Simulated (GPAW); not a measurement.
# CsH in GPAW: the effect of target pressure

The system is CsH.

```
Cs H
1.0
     0.00000    3.18800    3.18800
     3.18800    0.00000    3.18800
     3.18800    3.18800    0.00000
Cs H
1 1
Direct
  0.00000 0.00000 0.00000
  0.50000 0.50000 0.50000
```

Alike in all runs:

```yaml
Program: GPAW 26.7.0
Task: relaxation of cell and atoms
Functional: PBEsol
Potentials_or_basis: PAW data sets generated in the run's folder for this functional
Cutoff: 600 eV
Basis: pw
k_mesh: 7 × 7 × 7
Occupations: fermi-dirac, width 0.05 eV
Spin: no spin polarisation
```

Each run relaxes the cell or the atoms first.

```csv
target pressure,target pressure,relaxed volume (Å³/atom),gap on the mesh (eV)
0 GPa,-,30.58,2.34
2 GPa,2 GPa,26.53,2.12
5 GPa,5 GPa,22.94,1.82
10 GPa,10 GPa,19.85,1.50
20 GPa,20 GPa,16.57,0.76
30 GPa,30 GPa,?,?
```

Problem. What does the run with target pressure 30 GPa give?

Solution. Relaxed volume 14.72 Å³/atom; gap on the mesh 0.18 eV.

Worked out: In Murnaghan's law V^(-B') rises as a straight line in P. The other rows fit best with B' = 3.1, V0 = 30.62 Å³/atom and B0 = 11 GPa, which gives 14.78 Å³/atom at 30 GPa, against the run's 14.72. A parabola through the other rows of the gap on the mesh, of slope -0.0453 eV per GPa there, extrapolates to 0.23 eV, against the run's 0.18.

Caveats: the real-space grid changes only in steps as the cell moves; spin-orbit coupling is left out, which moves the levels of the heavy elements; an odd mesh through Γ misses points on the zone boundary, where band edges often lie; the volume moved by over 15 % at a fixed basis, so the end points are rough (some runs).

Timing: 6 timed runs behind this (PBEsol cell relaxation; inputs of 2 atoms) took 26 to 45 s of wall time each (median 36 s), on one thread of Intel Xeon Platinum 8488C (Sapphire Rapids). The hosts were shared, so the times are rough.
